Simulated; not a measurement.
# SiC2N4: gradients and densities at the nuclei

Aim: the electric field gradients, contact densities and, where there is spin, contact fields at the nuclei of SiC2N4, and how far they depend on positions and on the level of theory. The cell is an entry of the Crystallography Open Database (COD). Planned: a single point, then a relaxation, then r2SCAN, then a check of grid with width.

Computed with an electronic-structure code (DFT, PBE, plane-wave PAW, default files, scalar-relativistic, as far as a step names no other, unless a step's input says otherwise).

1 further run of the same task is left out (set aside as unsound or not needed).

**1. The system as given**

The structure is cubic, space group Pn-3m (No. 224). Conventional cell: a = 6.189 Å, b = 6.189 Å, c = 6.189 Å, α = 90.00°, β = 90.00°, γ = 90.00°. Si (site symmetry -43m) has 4 N at 1.58 Å as nearest neighbours. C (site symmetry -3m) has 2 N at 1.10 Å as nearest neighbours. N (site symmetry 3m) is surrounded by 1 C at 1.10 Å.

Structure file:

```cif
data_structure
_symmetry_space_group_name_H-M 'Pn-3m:1'
_symmetry_Int_Tables_number 224
_cell_length_a 6.1885
_cell_length_b 6.1885
_cell_length_c 6.1885
_cell_angle_alpha 90.000
_cell_angle_beta 90.000
_cell_angle_gamma 90.000
_cell_volume 237.00
loop_
_atom_site_label
_atom_site_type_symbol
_atom_site_symmetry_multiplicity
_atom_site_Wyckoff_symbol
_atom_site_fract_x
_atom_site_fract_y
_atom_site_fract_z
_atom_site_occupancy
Si1 Si 2 a 0.00000 0.00000 0.00000 1
C1 C 4 c 0.75000 0.75000 0.75000 1
N1 N 8 e 0.85300 0.85300 0.85300 1
```

**2. Single point at the given positions**

Contents of input.yaml:

```yaml
crystal:
  lattice:
    - [6.1885, 0.0, 0.0]
    - [0.0, 6.1885, 0.0]
    - [0.0, 0.0, 6.1885]
  atoms:
    - { symbol: Si, position: [0.0, 0.0, 0.0] }
    - { symbol: Si, position: [0.5, 0.5, 0.5] }
    - { symbol: C, position: [0.75, 0.75, 0.75] }
    - { symbol: C, position: [0.75, 0.25, 0.25] }
    - { symbol: C, position: [0.25, 0.25, 0.75] }
    - { symbol: C, position: [0.25, 0.75, 0.25] }
    - { symbol: "N", position: [0.853, 0.853, 0.853] }
    - { symbol: "N", position: [0.647, 0.353, 0.353] }
    - { symbol: "N", position: [0.147, 0.147, 0.853] }
    - { symbol: "N", position: [0.353, 0.647, 0.353] }
    - { symbol: "N", position: [0.853, 0.147, 0.147] }
    - { symbol: "N", position: [0.647, 0.647, 0.647] }
    - { symbol: "N", position: [0.147, 0.853, 0.147] }
    - { symbol: "N", position: [0.353, 0.353, 0.647] }
kpoints:
  mp_grid: { grid: [5, 5, 5] }
scf:
  occupations: { method: fermi_dirac, width: 0.02 }
hamiltonian:
  xc: pbe
  pseudopotentials: { kind: paw }
output:
  forces: true
  stress: true
  populations: true
  efg:
    quadrupole_moments_barn: { "N": 0.02044 }
    contact_densities: true
```

On the command line:

```
dft run input.yaml --threads 1 --pin off --max-ram 2560MiB --backend cpu --events-out ev --progress --plain --runs-dir out
```

Log:

```text
Warning: RAYON_NUM_THREADS=1 ignored (pool sized by the plan → 1); use --threads N
Engine: dft, aarch64-unknown-linux-gnu
Pseudopotentials: kind: paw
Pseudopotential: Si, paw, valence charge 4, recommended cutoff 420 eV (normal), Si.paw
Pseudopotential: C, paw, valence charge 4, recommended cutoff 420 eV (normal), C.paw
Pseudopotential: N, paw, valence charge 5, recommended cutoff 420 eV (normal), N.paw
Functional definition: PBE
  parameter kappa = 0.804
  parameter beta = 0.06672455060314922
  exchange = pbe_x(kappa = kappa, mu = beta*pi^2/3)
  correlation = pbe_c(beta = beta)
Crystal: 14 atoms, lattice volume = 237.004 Å³
Basis set: ecut = 420 eV, 4625 PW (Γ), exchange–correlation on 90×90×90 points (8 copies of the dense FFT grid, shifted against one another)
Bands: 46, of which v1, the nominal top of the filled ones, is band 32 counted from 1 (31 counted from 0)
Symmetry: 48 space group operations
Space group: Pn-3m (ITA 224), of the structure as read, at distance tolerance 6.2e-5 Å
k-points: 10 of 125
Non-local potential: Si, projectors of the file, l = 0: 2, l = 1: 2, l = 2: 2
Non-local potential: C, projectors of the file, l = 0: 2, l = 1: 2, l = 2: 1
Non-local potential: N, projectors of the file, l = 0: 2, l = 1: 2, l = 2: 1
PAW form: soft (Blöchl's): semilocal exchange-correlation on the pseudo side does not see the compensation charge
PAW one-centre angular grid: Si, 110 points (default); XC on 64 Gauss nodes
PAW one-centre angular grid: C, 110 points (default); XC on 64 Gauss nodes
PAW one-centre angular grid: N, 110 points (default); XC on 64 Gauss nodes
Initial density: superposition of atomic densities (neutral atoms: chi_scale 0, normalization atom), corrected by the library's trained network
Initial wavefunctions: pseudopotential atomic-orbital guess
Functional: x = pbe(κ = 0.804, μ = 0.2195149727645171), c = pbe(β = 0.06672455060314922)
SCF iter   1: F=—  HF=-5342.265267 eV  |F-HF|=—  |Δ(HF+E_count)|=         —  Δρ=4.99e-3  dr2=2.91e-2  ethr=1.77e-3  ⟨swp⟩=8.2  Hψ=2399  notcnv=0  defer=15
preconditioner: auto → Resta (q_TF=auto, 2.193 Å⁻¹)  ε∞=2.5  [insulator: Δε(μ)=4.208 eV  Ē_g=15.622 eV  σ=0.020 eV  W_gap=1.00  n_scr=32 (ndim 8)  ℏωp=19.3 eV  f_vac=0.358  D(μ)=0.00/eV (n_scr^D=0)  ε∞_Penn≈2.5]
SCF iter   2: F=—  HF=-5342.279268 eV  |F-HF|=—  |Δ(HF+E_count)|=   1.40e-2  Δρ=2.48e-3  dr2=8.25e-3  ethr=4.55e-5  ⟨swp⟩=2.4  Hψ=790  notcnv=0  defer=74
SCF iter   3: F=—  HF=-5342.285510 eV  |F-HF|=—  |Δ(HF+E_count)|=   6.24e-3  Δρ=3.51e-4  dr2=3.76e-4  ethr=1.29e-5  ⟨swp⟩=2.2  Hψ=750  notcnv=0  defer=74
SCF iter   4: F=—  HF=-5342.285480 eV  |F-HF|=—  |Δ(HF+E_count)|=   2.97e-5  Δρ=1.34e-4  dr2=3.62e-5  ethr=5.88e-7  ⟨swp⟩=2.0  Hψ=632  notcnv=0  defer=74
SCF iter   5: F=—  HF=-5342.285416 eV  |F-HF|=—  |Δ(HF+E_count)|=   6.48e-5  Δρ=5.22e-5  dr2=6.26e-6  ethr=5.65e-8  ⟨swp⟩=2.0  Hψ=689  notcnv=0  defer=74
SCF iter   6: F=—  HF=-5342.285420 eV  |F-HF|=—  |Δ(HF+E_count)|=   4.22e-6  Δρ=1.67e-5  dr2=4.62e-7  ethr=9.79e-9  ⟨swp⟩=2.0  Hψ=617  notcnv=0  defer=74
SCF iter   7: F=—  HF=-5342.285420 eV  |F-HF|=—  |Δ(HF+E_count)|=   4.69e-7  Δρ=6.91e-6  dr2=1.30e-7  ethr=1.56e-10  ⟨swp⟩=13.7  Hψ=2799  notcnv=0
SCF iter   8: F=-5342.285420 eV  HF=-5342.285420 eV  |F-HF|=6.42e-10  |Δ(HF+E_count)|=   2.25e-8  Δρ=9.65e-7  dr2=2.96e-9  ethr=1.56e-10  ⟨swp⟩=4.0  Hψ=1420  notcnv=0
SCF 1 converged in 8 iterations: F = -5342.285420 eV  dr2 = 2.96e-9
SCF converged after 8 iterations
Free energy (F): -5342.285420 eV
Harris-Foulkes:  -5342.285420 eV  (|F-HF|=6.42e-10)
Internal energy: -5342.285420 eV  (E = F + TS)
E sigma→0 (E₀):  -5342.285420 eV
Fermi energy:    2.765011 eV
--- Per-component energies (eV) ---
  E_band       = -505.018175
  E_kinetic    = 1588.351106
  E_local      = -5008.734094  (includes V_loc(G=0)·N_el)
  E_nonlocal   = 565.642766
  E_hartree    = 1757.288991
  E_xc         = -793.132762
  E_vxc        = -953.579665  (∫ρ·V_xc dr)
  E_paw        = -2463.947123  (= ΣΔE_a)
  E_vpaw       = -211.276104  (= ΣTr[D̂ρ^β])
  E_aug_tail   = 0.000964  (compensation charges beyond the density's cutoff)
  E_ewald      = -987.755267
  E_smearing   = -0.000000  (= −TS)
  E_closure    = -0.000000  (closes the sum)
  Σ components = -5342.285420   (vs F -5342.285420, Δ=0.00e0)
--- Forces (eV/Å), atoms counted from 1 ---
  atom   1  Si     0.00000000     0.00000000    -0.00000000
  atom   2  Si    -0.00000000     0.00000000     0.00000000
  atom   3  C      0.00000000    -0.00000000     0.00000000
  atom   4  C      0.00000000     0.00000000    -0.00000000
  atom   5  C      0.00000000     0.00000000    -0.00000000
  atom   6  C      0.00000000    -0.00000000     0.00000000
  atom   7  N      5.17092606     5.17092606     5.17092606
  atom   8  N     -5.17092606     5.17092606     5.17092606
  atom   9  N     -5.17092606    -5.17092606     5.17092606
  atom  10  N      5.17092606    -5.17092606     5.17092606
  atom  11  N      5.17092606    -5.17092606    -5.17092606
  atom  12  N     -5.17092606    -5.17092606    -5.17092606
  atom  13  N     -5.17092606     5.17092606    -5.17092606
  atom  14  N      5.17092606     5.17092606    -5.17092606
  max |Σ_I F_I| component: 4.44e-15 eV/Å
--- Stress (GPa, compression-positive) ---
       43.244877       0.000000       0.000000
        0.000000      43.244877       0.000000
        0.000000       0.000000      43.244877
  P = ⅓ Tr σ = 43.2449 GPa (432.449 kbar)
--- PAW observables at the nuclei: V_zz in 10²¹ V/m², potentials from the cell's mean, atoms counted from 1 ---
  atom   1  Si V_zz =    +0.000000   η = 0.0000   by run symmetry: forbidden
            electrostatic potential = -1353.276038 V   contact ρ = 12802.046356 e/Å³
  atom   2  Si V_zz =    +0.000000   η = 0.0000   by run symmetry: forbidden
            electrostatic potential = -1353.276038 V   contact ρ = 12802.046356 e/Å³
  atom   3  C  V_zz =    -3.627366   η = 0.0000   by run symmetry: allowed
            electrostatic potential = -408.240942 V   contact ρ = 870.696664 e/Å³
  atom   4  C  V_zz =    -3.627366   η = 0.0000   by run symmetry: allowed
            electrostatic potential = -408.240942 V   contact ρ = 870.696664 e/Å³
  atom   5  C  V_zz =    -3.627366   η = 0.0000   by run symmetry: allowed
            electrostatic potential = -408.240942 V   contact ρ = 870.696664 e/Å³
  atom   6  C  V_zz =    -3.627366   η = 0.0000   by run symmetry: allowed
            electrostatic potential = -408.240942 V   contact ρ = 870.696664 e/Å³
  atom   7  N  V_zz =    +1.980399   η = 0.0000   by run symmetry: allowed   C_q = +0.9788 MHz
            electrostatic potential = -508.690763 V   contact ρ = 1412.353760 e/Å³
  atom   8  N  V_zz =    +1.980399   η = 0.0000   by run symmetry: allowed   C_q = +0.9788 MHz
            electrostatic potential = -508.690763 V   contact ρ = 1412.353760 e/Å³
  atom   9  N  V_zz =    +1.980399   η = 0.0000   by run symmetry: allowed   C_q = +0.9788 MHz
            electrostatic potential = -508.690763 V   contact ρ = 1412.353760 e/Å³
  atom  10  N  V_zz =    +1.980399   η = 0.0000   by run symmetry: allowed   C_q = +0.9788 MHz
            electrostatic potential = -508.690763 V   contact ρ = 1412.353760 e/Å³
  atom  11  N  V_zz =    +1.980399   η = 0.0000   by run symmetry: allowed   C_q = +0.9788 MHz
            electrostatic potential = -508.690763 V   contact ρ = 1412.353760 e/Å³
  atom  12  N  V_zz =    +1.980399   η = 0.0000   by run symmetry: allowed   C_q = +0.9788 MHz
            electrostatic potential = -508.690763 V   contact ρ = 1412.353760 e/Å³
  atom  13  N  V_zz =    +1.980399   η = 0.0000   by run symmetry: allowed   C_q = +0.9788 MHz
            electrostatic potential = -508.690763 V   contact ρ = 1412.353760 e/Å³
  atom  14  N  V_zz =    +1.980399   η = 0.0000   by run symmetry: allowed   C_q = +0.9788 MHz
            electrostatic potential = -508.690763 V   contact ρ = 1412.353760 e/Å³
--- Band table (eV; the first three rows and the last of 10) ---
  k-point 0: bands = ["-18.8345", "-18.3493", "-18.3493", "-18.3493", "-17.3115", "-16.4845", "-16.4845", "-16.4845", "-11.5781", "-10.6276", "-7.7872", "-7.7872", "-7.7872", "-7.2730", "-7.2730", "-7.2730", "-5.4010", "-5.4010", "-4.8536", "-4.8536", "-4.8536", "-4.6134", "-4.6134", "-4.6134", "-1.4219", "-1.4219", "-1.4219", "-1.3103", "-1.3103", "0.6339", "0.6339", "0.6339", "4.8519", "5.9159", "5.9159", "5.9159", "7.0734", "7.0734", "8.4892", "8.4892", "8.4892", "8.9525", "8.9525", "9.9375", "9.9375", "9.9375"]
  k-point 1: bands = ["-18.8013", "-18.4196", "-18.3492", "-18.3492", "-17.2127", "-16.5551", "-16.4846", "-16.4846", "-11.4929", "-10.7291", "-7.8115", "-7.8115", "-7.7225", "-7.3111", "-7.2388", "-7.2388", "-5.3552", "-5.3421", "-4.9126", "-4.8577", "-4.8577", "-4.7132", "-4.6461", "-4.6461", "-1.3999", "-1.3076", "-1.2821", "-1.2821", "-1.1245", "0.4292", "0.4628", "0.4628", "5.0412", "6.0034", "6.1461", "6.1461", "6.8434", "7.3519", "7.7120", "8.5347", "8.5347", "9.0341", "9.4384", "9.6259", "9.6259", "9.6316"]
  k-point 2: bands = ["-18.7062", "-18.5659", "-18.3490", "-18.3490", "-16.9880", "-16.7427", "-16.4848", "-16.4848", "-11.2678", "-10.9789", "-7.8458", "-7.8458", "-7.5733", "-7.4191", "-7.1878", "-7.1878", "-5.2289", "-5.1763", "-5.0600", "-4.9407", "-4.8663", "-4.8663", "-4.6957", "-4.6957", "-1.3516", "-1.3155", "-0.9888", "-0.9888", "-0.6537", "-0.0710", "0.1236", "0.1236", "5.5687", "6.2728", "6.2867", "6.6153", "6.6153", "6.8343", "8.0555", "8.4286", "8.4286", "8.9105", "9.2820", "9.3090", "9.3090", "9.6978"]
  k-point 9: bands = ["-18.7849", "-18.4096", "-18.3574", "-18.3574", "-17.2446", "-16.5353", "-16.4841", "-16.4841", "-11.5122", "-10.7055", "-7.7963", "-7.7963", "-7.7606", "-7.2995", "-7.2926", "-7.2926", "-5.1527", "-5.1527", "-5.0603", "-5.0509", "-5.0509", "-4.6086", "-4.6086", "-4.5505", "-1.3209", "-1.3209", "-1.2932", "-1.1440", "-1.1440", "0.3927", "0.3927", "0.6026", "5.6785", "5.9076", "5.9076", "6.9323", "7.1288", "7.1288", "7.4492", "7.4492", "8.1301", "8.3328", "8.3328", "9.2559", "9.5005", "9.5005"]
--- Löwdin populations: 14 sites ---
  site symbol       q [e]
     0     Si      2.3515
     1     Si      2.3515
     2      C      3.5224
     3      C      3.5224
     4      C      3.5224
     5      C      3.5224
     6      N      5.5149
     7      N      5.5149
     8      N      5.5149
     9      N      5.5149
    10      N      5.5149
    11      N      5.5149
    12      N      5.5149
    13      N      5.5149
  spilling = 0.017007 (of n_electrons = 64.000000)
```

It took 9.4 s on 1 thread of Arm Neoverse V2, shared host; peak memory 0.48 GiB.

At the end: gap on the mesh 4.22 eV, largest force 8.956 eV/Å, pressure 43.2 GPa.

Like atoms gathered into sites:

| site | atoms | first shell | V_zz (10²¹ V/m²) | η | C_Q (MHz) |
| --- | --- | --- | --- | --- | --- |
| Si | 1, 2 | 4 N at 1.58 Å | 0.00 | – | – |
| C | 3, 4, 5, 6 | 2 N at 1.10 Å, angle 180° | -3.63 | 0.00 | – |
| N | 7, 8, 9, 10, … | 1 C at 1.10 Å, 1 Si at 1.58 Å, angle 180° | 1.98 | 0.00 | 0.979 (¹⁴N) |

V_zz is the principal component of the electric field gradient with the largest magnitude, η = (V_xx − V_yy)/V_zz and C_Q = eQV_zz/h. Nuclear quadrupole moments: year-2017 set (Pyykkö). A dash under C_Q marks elements without a common quadrupolar isotope.

Direction of the V_zz axis (Cartesian unit vector):

```csv
site,atom,x,y,z
C,3,0.58,0.58,0.58
N,7,0.58,0.58,0.58
```

[end of part 1 of 4]
